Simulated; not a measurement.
VPt:

```
CELL_PARAMETERS angstrom
1.37178 0.79200 4.46449
-1.37178 0.79200 4.46449
0.00000 -1.58399 4.46449
ATOMIC_POSITIONS crystal
Pt 0.00000 0.00000 0.00000
V 0.50000 0.50000 0.50000
```

The cell comes from a database or a generator and needn't be the stable form of this composition.

Base run:

```yaml
Program: an electronic-structure code
Functional: PBEsol
Potentials_or_basis: all-electron LAPW, scalar-relativistic
Cutoff: 277 eV (chosen from the basis error)
Basis_error_allowed: 0.001 eV/atom
k_mesh: 11 × 11 × 11
Occupations: gaussian, width 0.02 eV
Spin: collinear spin, ferromagnetic start
Starting_moments: "[0.0, 2.0] μB"
```

Its results: band gap on the k mesh none (metal or under the smearing width); pressure -9.5 GPa; net moment 0.00 μB per cell.

Q: The run is repeated on the same cell with these changes: functional from PBEsol to RPBE; occupations from gaussian, width 0.02 eV to gaussian, width 0.1 eV. What comes out?

A: Band gap on the k mesh none (metal or under the smearing width); pressure 3.3 GPa; net moment 0.00 μB per cell.

Caveats: the starting moments weren't kept.

Wall-clock times with 2 atoms in the input: PBEsol single point, 86 s; RPBE single point, 98 s. They ran on 2 threads of Intel Xeon at 2.7 GHz. The times give a sense of scale, and aren't a controlled comparison. The hosts were shared, so the times are rough. The program was a development build.
